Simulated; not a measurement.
# GaP: O on a P site

Aim: put O on a P site into a supercell of GaP, relax it, and see where its spin, its levels and any extra charge sit.

Method: DFT PBE, scalar-relativistic, plane waves, PAW.

## 1. The system as given

It takes space group P6_3mc (No. 186, hexagonal). The conventional cell has a = 3.842 Å, b = 3.842 Å, c = 6.333 Å, α = 90.00°, β = 90.00°, γ = 120.00°. Around Ga (site symmetry 3m) lie 4 P at 2.36 to 2.37 Å. P (site symmetry 3m) has 4 Ga at 2.36 to 2.37 Å as nearest neighbours.

Structure file:

```
CELL_PARAMETERS angstrom
-5.76258 3.32703 6.33293
5.76258 -3.32703 6.33293
5.76258 9.98108 -6.33293
ATOMIC_POSITIONS crystal
Ga 0.25003 0.41669 0.16667
Ga 0.75003 0.91669 0.16667
Ga 0.58336 0.25003 0.33333
Ga 0.08336 0.75003 0.33333
Ga 0.91669 0.08336 0.50000
Ga 0.41669 0.58336 0.50000
Ga 0.25003 0.91669 0.66667
Ga 0.75003 0.41669 0.66667
Ga 0.58336 0.75003 0.83333
Ga 0.08336 0.25003 0.83333
Ga 0.91669 0.58336 0.00000
Ga 0.41669 0.08336 0.00000
Ga 0.16669 0.00003 0.16667
Ga 0.66669 0.50003 0.16667
Ga 0.50003 0.83336 0.33333
Ga 0.00003 0.33336 0.33333
Ga 0.83336 0.66669 0.50000
Ga 0.33336 0.16669 0.50000
Ga 0.16669 0.50003 0.66667
Ga 0.66669 0.00003 0.66667
Ga 0.50003 0.33336 0.83333
Ga 0.00003 0.83336 0.83333
Ga 0.83336 0.16669 0.00000
Ga 0.33336 0.66669 0.00000
P 0.43697 0.60364 0.16667
P 0.93697 0.10364 0.16667
P 0.77031 0.43697 0.33333
P 0.27031 0.93697 0.33333
P 0.10364 0.27031 0.50000
P 0.60364 0.77031 0.50000
P 0.43697 0.10364 0.66667
P 0.93697 0.60364 0.66667
P 0.77031 0.93697 0.83333
P 0.27031 0.43697 0.83333
P 0.10364 0.77031 0.00000
P 0.60364 0.27031 0.00000
P 0.35364 0.18697 0.16667
P 0.85364 0.68697 0.16667
P 0.68697 0.02031 0.33333
P 0.18697 0.52031 0.33333
P 0.02031 0.85364 0.50000
P 0.52031 0.35364 0.50000
P 0.35364 0.68697 0.66667
P 0.85364 0.18697 0.66667
P 0.68697 0.52031 0.83333
P 0.18697 0.02031 0.83333
P 0.02031 0.35364 0.00000
P 0.52031 0.85364 0.00000
```

The runs take a perfect supercell of 48 atoms; the defect goes to fractional position (0.437, 0.604, 0.167).

## 2. The perfect supercell

File input.yaml:

```yaml
crystal:
  lattice:
    - [-5.762578, 3.327026, 6.332933]
    - [5.762578, -3.327026, 6.332933]
    - [5.762578, 9.981078, -6.332932]
  atoms:
    - { symbol: Ga, position: [0.250027, 0.416694, 0.166667] }
    - { symbol: Ga, position: [0.750027, 0.916694, 0.166667] }
    - { symbol: Ga, position: [0.583361, 0.250028, 0.333333] }
    - { symbol: Ga, position: [0.083361, 0.750028, 0.333333] }
    - { symbol: Ga, position: [0.916694, 0.083361, 0.5] }
    - { symbol: Ga, position: [0.416694, 0.583361, 0.5] }
    - { symbol: Ga, position: [0.250027, 0.916694, 0.666667] }
    - { symbol: Ga, position: [0.750027, 0.416694, 0.666667] }
    - { symbol: Ga, position: [0.583361, 0.750028, 0.833333] }
    - { symbol: Ga, position: [0.083361, 0.250028, 0.833333] }
    - { symbol: Ga, position: [0.916694, 0.583361, 0.0] }
    - { symbol: Ga, position: [0.416694, 0.083361, 0.0] }
    - { symbol: Ga, position: [0.166694, 2.7e-05, 0.166667] }
    - { symbol: Ga, position: [0.666694, 0.500027, 0.166667] }
    - { symbol: Ga, position: [0.500028, 0.833361, 0.333333] }
    - { symbol: Ga, position: [2.8e-05, 0.333361, 0.333333] }
    - { symbol: Ga, position: [0.833361, 0.666694, 0.5] }
    - { symbol: Ga, position: [0.333361, 0.166694, 0.5] }
    - { symbol: Ga, position: [0.166694, 0.500027, 0.666667] }
    - { symbol: Ga, position: [0.666694, 2.7e-05, 0.666667] }
    - { symbol: Ga, position: [0.500028, 0.333361, 0.833333] }
    - { symbol: Ga, position: [2.8e-05, 0.833361, 0.833333] }
    - { symbol: Ga, position: [0.833361, 0.166694, 0.0] }
    - { symbol: Ga, position: [0.333361, 0.666694, 0.0] }
    - { symbol: P, position: [0.436972, 0.603639, 0.166667] }
    - { symbol: P, position: [0.936972, 0.103639, 0.166667] }
    - { symbol: P, position: [0.770306, 0.436973, 0.333333] }
    - { symbol: P, position: [0.270306, 0.936973, 0.333333] }
    - { symbol: P, position: [0.103639, 0.270306, 0.5] }
    - { symbol: P, position: [0.603639, 0.770306, 0.5] }
    - { symbol: P, position: [0.436972, 0.103639, 0.666667] }
    - { symbol: P, position: [0.936972, 0.603639, 0.666667] }
    - { symbol: P, position: [0.770306, 0.936973, 0.833333] }
    - { symbol: P, position: [0.270306, 0.436973, 0.833333] }
    - { symbol: P, position: [0.103639, 0.770306, 0.0] }
    - { symbol: P, position: [0.603639, 0.270306, 0.0] }
    - { symbol: P, position: [0.353639, 0.186972, 0.166667] }
    - { symbol: P, position: [0.853639, 0.686972, 0.166667] }
    - { symbol: P, position: [0.686973, 0.020306, 0.333333] }
    - { symbol: P, position: [0.186973, 0.520306, 0.333333] }
    - { symbol: P, position: [0.020306, 0.853639, 0.5] }
    - { symbol: P, position: [0.520306, 0.353639, 0.5] }
    - { symbol: P, position: [0.353639, 0.686972, 0.666667] }
    - { symbol: P, position: [0.853639, 0.186972, 0.666667] }
    - { symbol: P, position: [0.686973, 0.520306, 0.833333] }
    - { symbol: P, position: [0.186973, 0.020306, 0.833333] }
    - { symbol: P, position: [0.020306, 0.353639, 0.0] }
    - { symbol: P, position: [0.520306, 0.853639, 0.0] }
basis:
  ecutwfc: 420
  fft_grid_basis: typed
kpoints:
  mp_grid: { grid: [2, 2, 2] }
hamiltonian:
  xc: pbe
  pseudopotentials: { kind: paw }
scf:
  occupations: { method: gaussian, width: 0.05 }
output:
  forces: true
  stress: false
  eigenvalues: true
  bader: false
  write_density: true
  volumetric_format: npy
```

Run with:

```console
$ dft run input.yaml --threads 8 --pin off --max-ram 16384MiB --backend cpu --events-out ev --progress --plain --runs-dir out
```

Standard output, cut to the lines that bear on the results:

```text
Warning: the atoms were moved onto the symmetric positions of the space group found under crystal.symmetry.tolerance 1.0e-5 (fractional; no operation is sought that the atoms, as they stand in a round, miss by more than twice it, and no atom is moved by as much as it), and the run uses [...]
Warning: RAYON_NUM_THREADS=8 ignored (pool sized by the plan → 8); use --threads N
[...]
Pseudopotentials: kind: paw
Pseudopotential: Ga, paw, valence charge 13, recommended cutoff 420 eV (normal), Ga.paw
Pseudopotential: P, paw, valence charge 5, recommended cutoff 420 eV (normal), P.paw
Functional definition: PBE
[...]
Crystal: 48 atoms, lattice volume = 971.332 Å³
Basis set: ecut = 420 eV, 18977 PW (Γ), exchange–correlation on 128×128×180 points (8 copies of the dense FFT grid, shifted against one another)
[...]
SCF iter   1: F=—  HF=-108948.777313 eV  |F-HF|=—  |Δ(HF+E_count)|=         —  Δρ=1.43e-3  dr2=2.90e-2  ethr=1.77e-3  ⟨swp⟩=7.2  Hψ=5367  notcnv=0  defer=36
[...]
SCF iter   7: F=-108948.724970 eV  HF=-108948.724970 eV  |F-HF|=4.37e-8  |Δ(HF+E_count)|=   4.99e-7  Δρ=1.34e-6  dr2=1.76e-8  ethr=2.31e-11  ⟨swp⟩=12.4  Hψ=6059  notcnv=0
[...]
SCF converged after 7 iterations
Free energy (F): -108948.724970 eV
[...]
E sigma→0 (E₀):  -108948.724970 eV
Fermi energy:    7.871285 eV
[...]
--- Forces (eV/Å), atoms counted from 1 ---
  atom   1  Ga    -0.00386679     0.00223249     0.00399466
  atom   2  Ga    -0.00386679     0.00223249     0.00399466
  atom   3  Ga    -0.00386679     0.00223249     0.00399466
  atom   4  Ga    -0.00386679     0.00223249     0.00399466
  atom   5  Ga    -0.00386679     0.00223249     0.00399466
  atom   6  Ga    -0.00386679     0.00223249     0.00399466
  atom   7  Ga    -0.00386679     0.00223249     0.00399466
  atom   8  Ga    -0.00386679     0.00223249     0.00399466
[...]
--- Band table (eV; the first three rows and the last of 5) ---
[...]
```

Wall time 12 s (8 threads of Arm Neoverse V1, shared host); peak memory 5.8 GiB.

## 3. Relaxing the defect cell

Atoms within 3.2 Å of the site are nudged at random by about 0.03 Å and given small starting moments, so that symmetry and spin can break.

Edit input.yaml of step 2 so:

```diff
@@ -6,3 +6,3 @@
   atoms:
-    - { symbol: Ga, position: [0.250027, 0.416694, 0.166667] }
+    - { symbol: Ga, position: [0.2525468884, 0.418867355, 0.1686694184], spin: 0.5 }
     - { symbol: Ga, position: [0.750027, 0.916694, 0.166667] }
@@ -19,4 +19,4 @@
     - { symbol: Ga, position: [0.166694, 2.7e-05, 0.166667] }
-    - { symbol: Ga, position: [0.666694, 0.500027, 0.166667] }
-    - { symbol: Ga, position: [0.500028, 0.833361, 0.333333] }
+    - { symbol: Ga, position: [0.6670286798, 0.5030624099, 0.1687796348], spin: 0.5 }
+    - { symbol: Ga, position: [0.5056787994, 0.8391733367, 0.3398483404], spin: 0.5 }
     - { symbol: Ga, position: [2.8e-05, 0.333361, 0.333333] }
@@ -29,4 +29,4 @@
     - { symbol: Ga, position: [0.833361, 0.166694, 0.0] }
-    - { symbol: Ga, position: [0.333361, 0.666694, 0.0] }
-    - { symbol: P, position: [0.436972, 0.603639, 0.166667] }
+    - { symbol: Ga, position: [0.3276732988, 0.6669457952, -0.0024156231], spin: 0.5 }
+    - { symbol: O, position: [0.4338063042, 0.6080759179, 0.1680372223], spin: 0.5 }
     - { symbol: P, position: [0.936972, 0.103639, 0.166667] }
@@ -54,2 +54,4 @@
     - { symbol: P, position: [0.520306, 0.853639, 0.0] }
+magnetization:
+  spin_polarized: true
 basis:
@@ -67,5 +69,10 @@
   stress: false
-  eigenvalues: true
+  eigenvalues: false
   bader: false
-  write_density: true
+  write_density: false
   volumetric_format: npy
+  populations: true
+relax:
+  adjacent_minimum: "off"
+  max_steps: 30
+  f_tol: 0.05
```

Run with:

```console
$ dft run input.yaml --threads 8 --pin off --max-ram 16384MiB --backend cpu --events-out ev --progress --plain --runs-dir out
```

Standard output:

```text
settings of this run that can trade accuracy for cost: output.eigenvalues: false. Do not mix this run's numbers with those of runs without the same settings; the input reference describes each key
Warning: RAYON_NUM_THREADS=8 ignored (pool sized by the plan → 8); use --threads N
Engine: dft, aarch64-unknown-linux-gnu
[... 2 set-up lines as earlier in the session ...]
Pseudopotential: O, paw, valence charge 6, recommended cutoff 420 eV (normal), O.paw
[... 2 set-up lines as earlier in the session ...]
  parameter kappa = 0.804
  parameter beta = 0.06672455060314922
  exchange = pbe_x(kappa = kappa, mu = beta*pi^2/3)
  correlation = pbe_c(beta = beta)
Crystal: 48 atoms, lattice volume = 971.332 Å³
Basis set: ecut = 420 eV, 18977 PW (Γ), exchange–correlation on 128×128×180 points (8 copies of the dense FFT grid, shifted against one another)
Bands: 266, of which v1, the nominal top of the filled ones, is band 217 counted from 1 (216 counted from 0)
Symmetry: 1 space group operations
Space group: P1 (ITA 1), of the structure as read, at distance tolerance 9.9e-5 Å
Magnetic group: BNS 1.1 (UNI 1), of the structure as read, at distance tolerance 9.9e-5 Å
k-points: 8
Non-local potential: Ga, projectors of the file, l = 0: 2, l = 1: 2, l = 2: 3, l = 3: 1
Non-local potential: O, projectors of the file, l = 0: 2, l = 1: 2, l = 2: 1
Non-local potential: P, projectors of the file, l = 0: 2, l = 1: 2, l = 2: 2
PAW form: soft (Blöchl's): semilocal exchange-correlation on the pseudo side does not see the compensation charge
PAW one-centre angular grid: Ga, 590 points (default); XC on 64 Gauss nodes
PAW one-centre angular grid: O, 110 points (default); XC on 64 Gauss nodes
PAW one-centre angular grid: P, 110 points (default); XC on 64 Gauss nodes
Initial density: superposition of atomic densities (chi_scale 0.1, normalization cell, long waves kept (reshape's long-wave potential 0.62 eV rms))
Starting moments: Σ|m| = 2.5 μB on 5 of 48 sites
Initial wavefunctions: pseudopotential atomic-orbital guess
Functional: x = pbe(κ = 0.804, μ = 0.2195149727645171), c = pbe(β = 0.06672455060314922)
SCF iter   1: F=—  HF=-108773.089011 eV  |F-HF|=—  |Δ(HF+E_count)|=         —  Δρ=4.46e-2 (↑4.46e-2 ↓4.19e-2)  dr2=1.36e2  dr2_m=2.03e0  M=0.257 μB ∫|m|=0.707 μB  β_m=0.30  ethr=3.10e-3  ⟨swp⟩=8.1  Hψ=17483  notcnv=0  defer=9
preconditioner: auto → Kerker (q_TF=auto, 2.385 Å⁻¹)  [metal: Δε(μ)=0.030 eV  Ē_g=13.506 eV  σ=0.050 eV  W_gap=0.31  n_scr=208 (ndim 8)  ℏωp=24.8 eV  f_vac=0.000  D(μ)=11.60/eV (n_scr^D=40)]
spin=Collinear: Kerker preconditioning applied to the charge; magnetization (m = ρ↑ − ρ↓) channel mixes plain (no charge-response kernel on spin).
SCF iter   2: F=—  HF=-108763.531448 eV  |F-HF|=—  |Δ(HF+E_count)|=    9.56e0  Δρ=2.49e-2 (↑2.15e-2 ↓2.49e-2)  dr2=2.57e1  dr2_m=1.09e0  M=0.087 μB ∫|m|=0.249 μB  β_m=0.30  ethr=3.10e-3  ⟨swp⟩=3.8  Hψ=8871  notcnv=0  defer=681
preconditioner: auto → Resta (q_TF=auto, 2.385 Å⁻¹)  ε∞=4.3  [insulator: Δε(μ)=0.136 eV  Ē_g=13.682 eV  σ=0.050 eV  W_gap=0.61  n_scr=208 (ndim 8)  ℏωp=24.8 eV  f_vac=0.000  D(μ)=9.42/eV (n_scr^D=32)  ε∞_Penn≈4.3]
spin=Collinear: Resta preconditioning applied to the charge; magnetization (m = ρ↑ − ρ↓) channel mixes plain (no charge-response kernel on spin).
SCF iter   3: F=—  HF=-108759.883405 eV  |F-HF|=—  |Δ(HF+E_count)|=    3.65e0  Δρ=1.56e-2 (↑1.45e-2 ↓1.56e-2)  dr2=1.07e1  dr2_m=5.42e-1  M=0.109 μB ∫|m|=0.222 μB  β_m=0.30  ethr=3.10e-3  ⟨swp⟩=2.9  Hψ=8531  notcnv=0  defer=680
SCF iter   4: F=—  HF=-108757.930097 eV  |F-HF|=—  |Δ(HF+E_count)|=    1.95e0  Δρ=8.05e-3 (↑8.05e-3 ↓6.84e-3)  dr2=1.41e0  dr2_m=2.79e-1  M=0.007 μB ∫|m|=0.188 μB  β_m=0.30  ethr=2.47e-3  ⟨swp⟩=3.9  Hψ=8547  notcnv=0  defer=680
[... 115 lines left out ...]
    - { symbol: Ga, position: [0.1684553057461683, 0.5002995471568221, 0.6697847344604879] }
    - { symbol: Ga, position: [0.66547097719361, -0.0026973884523223295, 0.6639662696697154] }
    - { symbol: Ga, position: [0.5001097182843439, 0.3327393240024552, 0.8333361908178586] }
    - { symbol: Ga, position: [0.0021610832953862244, 0.8321455242057291, 0.8363468596615491] }
    - { symbol: Ga, position: [0.8361257807685252, 0.17386579644219408, 0.0023241463548954455] }
    - { symbol: Ga, position: [0.3411466193640802, 0.6611409615718644, 0.01555903256861163] }
    - { symbol: O, position: [0.436965093151774, 0.6041083316135286, 0.16686428736155529] }
    - { symbol: P, position: [0.9381179524986913, 0.10677733769055975, 0.16692266570165412] }
    - { symbol: P, position: [0.7661899919524866, 0.4394821708591014, 0.33096925171889907] }
    - { symbol: P, position: [0.2700468597420139, 0.9316430244588274, 0.32874010924877306] }
    - { symbol: P, position: [0.10290057781973581, 0.2709034440839078, 0.4990806740742282] }
    - { symbol: P, position: [0.6008907995879088, 0.7666225981494105, 0.49443184482657976] }
    - { symbol: P, position: [0.4366136390532255, 0.10270934117134232, 0.6660474374760254] }
    - { symbol: P, position: [0.9374955799748236, 0.6036005525225658, 0.6677054495865562] }
    - { symbol: P, position: [0.770746413986305, 0.9387713255129699, 0.8346996669152232] }
    - { symbol: P, position: [0.2733176272967327, 0.4390468643386447, 0.8392781809508993] }
    - { symbol: P, position: [0.10827514324524523, 0.7697888129566606, 0.004981107869114598] }
    - { symbol: P, position: [0.6021797589622949, 0.2753423733911485, 0.0027694742898792257] }
    - { symbol: P, position: [0.35618736409225504, 0.19584906492582962, 0.16687655160553885] }
    - { symbol: P, position: [0.8446731596497558, 0.6857728665248636, 0.16685127834113203] }
    - { symbol: P, position: [0.682279223264367, 0.013651025221711771, 0.33050657858370724] }
    - { symbol: P, position: [0.19129337255314413, 0.5238248899631995, 0.33056546627751804] }
    - { symbol: P, position: [0.02054162043930996, 0.8537768902324158, 0.500192955325203] }
    - { symbol: P, position: [0.5198040517799289, 0.3518501568421538, 0.4995112119344701] }
    - { symbol: P, position: [0.3543789932926966, 0.6866623150619466, 0.667562450172739] }
    - { symbol: P, position: [0.8535884933195601, 0.18594525551209798, 0.6661737678754192] }
    - { symbol: P, position: [0.6872734319089208, 0.5203549792780993, 0.8335102803514787] }
    - { symbol: P, position: [0.18720251116182413, 0.019207766185238118, 0.8342155129066564] }
    - { symbol: P, position: [0.02765792545049542, 0.36018350062679816, 0.0031283976237244243] }
    - { symbol: P, position: [0.5187130710922908, 0.8500364811966337, 0.0032171167623653157] }
--- Löwdin populations: 48 sites ---
  site symbol       q [e]    m [muB]
     0     Ga     12.7757     0.0000
     1     Ga     12.9523    -0.0000
     2     Ga     12.9440    -0.0000
     3     Ga     12.9435    -0.0000
     4     Ga     12.9413    -0.0000
     5     Ga     12.9427    -0.0000
     6     Ga     12.9422    -0.0000
     7     Ga     12.9422    -0.0000
     8     Ga     12.9413     0.0000
     9     Ga     12.9427    -0.0000
    10     Ga     12.9435    -0.0000
    11     Ga     12.9440     0.0000
    12     Ga     12.9469     0.0000
    13     Ga     12.7803     0.0000
    14     Ga     12.7750     0.0000
    15     Ga     12.9413     0.0000
    16     Ga     12.9455    -0.0000
    17     Ga     12.9426     0.0000
    18     Ga     12.9420     0.0000
    19     Ga     12.9420    -0.0000
    20     Ga     12.9455    -0.0000
    21     Ga     12.9427     0.0000
    22     Ga     12.9412     0.0000
    23     Ga     12.7747     0.0000
    24      O      6.5947    -0.0000
    25      P      5.0002     0.0000
    26      P      5.0060     0.0000
    27      P      5.0071    -0.0000
    28      P      5.0109     0.0000
    29      P      5.0080     0.0000
    30      P      5.0061     0.0000
    31      P      5.0061     0.0000
    32      P      5.0109     0.0000
    33      P      5.0080     0.0000
    34      P      5.0069     0.0000
    35      P      5.0062    -0.0000
    36      P      5.0064    -0.0000
    37      P      5.0088     0.0000
    38      P      5.0107     0.0000
    39      P      5.0096     0.0000
    40      P      5.0066     0.0000
    41      P      5.0076     0.0000
    42      P      5.0063     0.0000
    43      P      5.0063     0.0000
    44      P      5.0066     0.0000
    45      P      5.0077     0.0000
    46      P      5.0096     0.0000
    47      P      5.0108     0.0000
  spilling = 0.002902 (of n_electrons = 433.000000)
settings of this run that can trade accuracy for cost: output.eigenvalues: false. Do not mix this run's numbers with those of runs without the same settings; the input reference describes each key
```

Wall time 3.5 min (8 threads of Arm Neoverse V1, shared host); peak memory 9.8 GiB.

```tsv
step	energy from step 1 (eV)	largest force component (eV/Å)
1	0.000	1.470
2	-0.723	0.526
3	-0.805	0.079
4	-0.808	0.036
```

[end of part 1 of 3]
